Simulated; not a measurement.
# ClH3O3Si: a spread of methods and bases, part 2 of 2

Gaussian basis; the settings change from run to run. The steps go on from the part before.

### Step 7. wPBEh/6-31++G**

Set apart from the defaults: unrestricted orbitals, finite nuclei, high accuracy.

File in.yaml:

```yaml
crystal:
  periodic: [false, false, false]
  atoms:
    - {symbol: O, position_ang: [-0.816870, 0.285161, 1.342948]}
    - {symbol: Si, position_ang: [-0.004708, -0.000025, -0.029030]}
    - {symbol: O, position_ang: [1.347603, 0.890971, -0.054381]}
    - {symbol: O, position_ang: [0.379001, -1.571168, -0.116094]}
    - {symbol: Cl, position_ang: [-1.185529, 0.504771, -1.638951]}
    - {symbol: H, position_ang: [-1.176878, 1.162285, 1.481673]}
    - {symbol: H, position_ang: [1.882951, 0.878220, -0.849017]}
    - {symbol: H, position_ang: [-0.333468, -2.207315, -0.192949]}
basis:
  gaussian: {orbitals: "6-31++G**", nuclear_model: gaussian}
magnetization: {spin_polarized: true, initial_magnetization: 0}
hamiltonian: {xc: {name: wPBEh}}
accuracy: high
output: {forces: true}
```

Started as:

```sh
> dft run in.yaml --threads 4 --pin off --events-out ev --progress --plain --max-ram 10444MiB
```

What it wrote:

```text
Functional definition: wPBEh
  name "wPBEh"
  cite "Heyd, Scuseria & Ernzerhof, J. Chem. Phys. 118, 8207 (2003) doi:10.1063/1.1564060"
  cite "Krukau, Vydrov, Izmaylov & Scuseria, J. Chem. Phys. 125, 224106 (2006) doi:10.1063/1.2404663"
  cite "Heyd & Scuseria, J. Chem. Phys. 120, 7274 (2004) doi:10.1063/1.1668634"
  cite "Ernzerhof & Perdew, J. Chem. Phys. 109, 3313 (1998) doi:10.1063/1.476928"
  cite "Perdew, Burke & Ernzerhof, Phys. Rev. Lett. 77, 3865 (1996) doi:10.1103/PhysRevLett.77.3865"
  parent pbe
  parameter a = 0.25
  parameter omega = 0.11/bohr
  exchange = wpbe_x - a*pbe_x_sr(omega) + a*exact_x_sr(omega)
  correlation = pbe_c
2427 factors; integrals over basis functions are off by at most 4.0e-9 eV
134 factors; integrals over basis functions are off by at most 1.6e-9 eV
mean field evaluation 1: about -26570.0153 eV, gradient 6.2e1 eV
mean field evaluation 2: about -26545.9508 eV, gradient 1.0e2 eV
mean field evaluation 4: about -26582.5420 eV, gradient 2.7e0 eV
mean field evaluation 8: about -26582.7152 eV, gradient 4.5e-2 eV
mean field evaluation 16: about -26582.7152 eV, gradient 1.3e-5 eV
mean field -26582.71522309 eV, -976.8967660369 hartree, gradient 1.9e-8 eV, S^2 0.000000; 0 other end points of the search recorded, 0 dependent functions left out
the calculation of the forces begins
reference -26582.71523049 eV, -976.8967663089 hartree; 29, 29 occupied and 92, 92 virtual orbitals, 2427 factors
Total energy: -26582.71523049 eV, -976.8967663089 hartree
Atom 0 at    -0.816870     0.285161     1.342948 Å, force    -0.236926     0.017831     0.378711 eV/Å
Atom 1 at    -0.004708    -0.000025    -0.029030 Å, force    -0.135712     0.057991    -0.184963 eV/Å
Atom 2 at     1.347603     0.890971    -0.054381 Å, force     0.345065     0.282022     0.034817 eV/Å
Atom 3 at     0.379001    -1.571168    -0.116094 Å, force     0.160047    -0.414509    -0.047976 eV/Å
Atom 4 at    -1.185529     0.504771    -1.638951 Å, force    -0.131922     0.056390    -0.179892 eV/Å
Atom 5 at    -1.176878     1.162285     1.481673 Å, force    -0.061357     0.113687     0.080181 eV/Å
Atom 6 at     1.882951     0.878220    -0.849017 Å, force     0.124349     0.024680    -0.083792 eV/Å
Atom 7 at    -0.333468    -2.207315    -0.192949 Å, force    -0.063544    -0.138091     0.002915 eV/Å
Dipole moment:    -0.082378     0.034735    -0.112456 e Å
```

Wall time 7.5 s (4 threads of AMD EPYC 7R13, shared host); peak memory 0.78 GiB.

Largest force 0.447 eV/Å, dipole 0.69 D, ⟨S²⟩ 0.000.

### Step 8. revPBE0/ANO-RCC-VTZP

Set apart from the defaults: a point charge of -1.00 e beside it.

Edit in.yaml of step 7 so:

```diff
@@ -12,6 +12,3 @@
 basis:
-  gaussian: {orbitals: "6-31++G**", nuclear_model: gaussian}
-magnetization: {spin_polarized: true, initial_magnetization: 0}
-hamiltonian: {xc: {name: wPBEh}}
-accuracy: high
-output: {forces: true}
+  gaussian: {orbitals: ANO-RCC-VTZP, point_charges: [{charge: -1.00, position_ang: [4.516, 0.582, -0.193]}]}
+hamiltonian: {xc: {name: revPBE0}}
```

Launched as before.

What it wrote:

```text
Functional definition: revPBE0
  name "revPBE0"
  cite "Zhang & Yang, Phys. Rev. Lett. 80, 890 (1998) doi:10.1103/PhysRevLett.80.890"
  cite "Adamo & Barone, J. Chem. Phys. 110, 6158 (1999) doi:10.1063/1.478522"
  cite "Perdew, Burke & Ernzerhof, Phys. Rev. Lett. 77, 3865 (1996) doi:10.1103/PhysRevLett.77.3865"
  parameter a = 0.25
  parameter kappa = 1.245
  parameter beta = 0.06672455060314922
  exchange = (1 - a)*pbe_x(kappa = kappa, mu = beta*pi^2/3) + a*exact_x
  correlation = pbe_c(beta = beta)
1542 factors; their error is unknown
mean field evaluation 1: about -26642.0324 eV, gradient 8.5e1 eV
mean field evaluation 2: about -26624.4286 eV, gradient 1.3e2 eV
mean field evaluation 4: about -26653.0072 eV, gradient 3.4e0 eV
mean field evaluation 8: about -26653.1660 eV, gradient 3.0e-1 eV
mean field -26653.16609604 eV, -979.4857878645 hartree, gradient 7.2e-5 eV, S^2 0.000000; 0 other end points of the search recorded, 0 dependent functions left out
reference -26653.16615857 eV, -979.4857901624 hartree; 29, 29 occupied and 171, 171 virtual orbitals, 1542 factors
Total energy: -26653.16615857 eV, -979.4857901624 hartree
Relativity: scalar
```

Run time: 2.8 s. Hardware: 4 threads of AMD EPYC 7R13, shared host; peak memory 0.49 GiB.

### Step 9. HSE06/6-31G*

Set apart from the defaults: D3(BJ) with three-body dispersion.

Edit in.yaml of step 8 so:

```diff
@@ -12,3 +12,4 @@
 basis:
-  gaussian: {orbitals: ANO-RCC-VTZP, point_charges: [{charge: -1.00, position_ang: [4.516, 0.582, -0.193]}]}
-hamiltonian: {xc: {name: revPBE0}}
+  gaussian: {orbitals: "6-31G*"}
+hamiltonian: {xc: {name: HSE06}, dispersion: d3bjatm}
+output: {forces: true}
```

Same command.

What it wrote:

```text
Functional definition: HSE06
  name "HSE06"
  cite "Heyd, Scuseria & Ernzerhof, J. Chem. Phys. 118, 8207 (2003) doi:10.1063/1.1564060"
  cite "Krukau, Vydrov, Izmaylov & Scuseria, J. Chem. Phys. 125, 224106 (2006) doi:10.1063/1.2404663"
  cite "Heyd & Scuseria, J. Chem. Phys. 120, 7274 (2004) doi:10.1063/1.1668634"
  cite "Ernzerhof & Perdew, J. Chem. Phys. 109, 3313 (1998) doi:10.1063/1.476928"
  cite "Perdew, Burke & Ernzerhof, Phys. Rev. Lett. 77, 3865 (1996) doi:10.1103/PhysRevLett.77.3865"
  parent pbe
  parameter a = 0.25
  parameter omega = 0.11/bohr
  # The whole range is PBE's own exchange, as in plane waves. The composition of these papers is wPBEh.
  exchange = pbe_x - a*pbe_x_sr(omega) + a*exact_x_sr(omega)
  correlation = pbe_c
800 factors; integrals over basis functions are off by at most 8.8e-4 eV
97 factors; integrals over basis functions are off by at most 2.3e-7 eV
mean field evaluation 1: about -26569.9230 eV, gradient 7.6e1 eV
mean field evaluation 2: about -26557.3136 eV, gradient 1.1e2 eV
mean field evaluation 4: about -26579.3853 eV, gradient 2.0e0 eV
mean field evaluation 8: about -26579.6203 eV, gradient 1.8e-1 eV
mean field evaluation 16: about -26579.6204 eV, gradient 2.8e-5 eV
mean field -26579.62040414 eV, -976.7830335384 hartree, gradient 2.8e-5 eV, S^2 0.000000; 0 other end points of the search recorded, 0 dependent functions left out
the calculation of the forces begins
reference -26579.62043629 eV, -976.7830347198 hartree; 29, 29 occupied and 60, 60 virtual orbitals, 800 factors
Total energy: -26579.74135736 eV, -976.7874784872 hartree
Atom 0 at    -0.816870     0.285161     1.342948 Å, force    -0.174116    -0.197404     0.358578 eV/Å
Atom 1 at    -0.004708    -0.000025    -0.029030 Å, force    -0.081625     0.034687    -0.111248 eV/Å
Atom 2 at     1.347603     0.890971    -0.054381 Å, force     0.226215     0.310859     0.223866 eV/Å
Atom 3 at     0.379001    -1.571168    -0.116094 Å, force     0.341493    -0.281179    -0.045958 eV/Å
Atom 4 at    -1.185529     0.504771    -1.638951 Å, force    -0.136183     0.058183    -0.185612 eV/Å
Atom 5 at    -1.176878     1.162285     1.481673 Å, force    -0.087889     0.272024     0.018795 eV/Å
Atom 6 at     1.882951     0.878220    -0.849017 Å, force     0.144301    -0.029936    -0.245498 eV/Å
Atom 7 at    -0.333468    -2.207315    -0.192949 Å, force    -0.232196    -0.167235    -0.012924 eV/Å
Dipole moment:    -0.058376     0.024466    -0.079741 e Å
```

Wall time 1.2 s (4 threads of AMD EPYC 7R13, shared host).

Largest force 0.445 eV/Å, dipole 0.49 D.

### Step 10. PBE0/cc-pVTZ-DK

Options: multiplicity 3, atoms shaken by 0.15 Å, a grid of angular degree 11, a point charge of -1.00 e beside it, D3(BJ) dispersion.

File in.yaml:

```yaml
crystal:
  periodic: [false, false, false]
  atoms:
    - {symbol: O, position_ang: [-0.606697, 0.224027, 1.213994]}
    - {symbol: Si, position_ang: [-0.021233, 0.223204, -0.023877]}
    - {symbol: O, position_ang: [1.310641, 0.675323, 0.142310]}
    - {symbol: O, position_ang: [0.468201, -1.637413, -0.211930]}
    - {symbol: Cl, position_ang: [-1.175298, 0.658055, -1.518942]}
    - {symbol: H, position_ang: [-1.247371, 0.885934, 1.360528]}
    - {symbol: H, position_ang: [1.791291, 0.740781, -0.865406]}
    - {symbol: H, position_ang: [-0.394336, -2.099551, 0.060554]}
basis:
  gaussian: {orbitals: cc-pVTZ-DK, final_grid: {core_spheres: 5, valence_spheres: 4, degree: 11}, point_charges: [{charge: -1.00, position_ang: [5.269, -0.682, 0.087]}]}
magnetization: {spin_polarized: true, initial_magnetization: 2}
hamiltonian: {xc: {name: PBE0}, dispersion: d3bj}
```

The command is unchanged.

What it wrote:

```text
Functional definition: PBE0
  name "PBE0"
  cite "Adamo & Barone, J. Chem. Phys. 110, 6158 (1999) doi:10.1063/1.478522"
  cite "Perdew, Burke & Ernzerhof, Phys. Rev. Lett. 77, 3865 (1996) doi:10.1103/PhysRevLett.77.3865"
  parent pbe
  parameter a = 0.25
  parameter kappa = 0.804
  parameter beta = 0.06672455060314922
  exchange = (1 - a)*pbe_x(kappa = kappa, mu = beta*pi^2/3) + a*exact_x
  correlation = pbe_c(beta = beta)
1272 factors; their error is unknown
mean field evaluation 1: about -26616.3351 eV, gradient 6.7e1 eV
mean field evaluation 2: about -26555.3851 eV, gradient 1.4e2 eV
mean field evaluation 4: about -26630.6240 eV, gradient 2.4e1 eV
mean field evaluation 8: about -26633.5078 eV, gradient 7.5e-1 eV
mean field evaluation 16: about -26633.6151 eV, gradient 5.7e-2 eV
mean field evaluation 32: about -26633.6152 eV, gradient 3.3e-5 eV
mean field -26633.61522022 eV, -978.7673064303 hartree, gradient 3.3e-5 eV, S^2 2.003283; 2 other end points of the search recorded, 0 dependent functions left out
reference -26633.61525640 eV, -978.7673077600 hartree; 30, 28 occupied and 170, 172 virtual orbitals, 1272 factors
Total energy: -26633.77394606 eV, -978.7731394973 hartree
Relativity: scalar
```

Run time: 6.5 s. Hardware: 4 threads of AMD EPYC 7R13, shared host; peak memory 0.93 GiB.

⟨S²⟩ 2.003.

### Step 11. The runs in one table

```
               level  charge  multiplicity               geometry  functions  energy (eV)    time
        RPBE/pcseg-2       0             1                relaxed        200   -26598.308   1.5 s
    B3LYP5/def2-SVPD       0             1                 shaken        144   -26579.971   1.2 s
CAM-B3LYP/cc-pVTZ-DK       0             1                relaxed        200   -26657.788     8 s
  B97M-V/aug-cc-pVTZ       0             1                relaxed        307   -26592.612   5.5 s
         SVWN5/6-31G      -1             2                relaxed         59   -26471.964  0.95 s
     wPBEh/6-31++G**       0             1                relaxed        121   -26582.715   7.5 s
revPBE0/ANO-RCC-VTZP       0             1  relaxed, point charge        200   -26653.166   2.8 s
        HSE06/6-31G*       0             1                relaxed         89   -26579.741   1.2 s
     PBE0/cc-pVTZ-DK       0             3   shaken, point charge        200   -26633.774   6.5 s
```

### Step 12. Summary of results

The summary covers parts 1 to 2.

| quantity | value |
| --- | --- |
| runs | 9 |
| quickest | SVWN5/6-31G, 0.95 s |
| slowest | CAM-B3LYP/cc-pVTZ-DK, 8 s |
| spread of total energies, same state and geometry | 78.0 eV |
| dipole, same state and geometry | 0.49 to 0.69 D |

What this shows: CAM-B3LYP/cc-pVTZ-DK took 8 times as long as SVWN5/6-31G. The jobs differ in tasks and options as well as level. Total energies at one charge and spin differ by 78 eV between levels, so only differences within one level mean anything. Some of these runs are scalar-relativistic and others not, which shifts the totals of all-electron atoms past neon by eV; core potentials, where a basis has them, take the core out of the total altogether. At the PBE0-D4/def2-TZVP geometry and in the same state, runs without warnings or point charges leave forces up to 0.67 eV/Å (RPBE/pcseg-2). At that geometry and state the dipole changes by 41 % between the lowest and highest value.
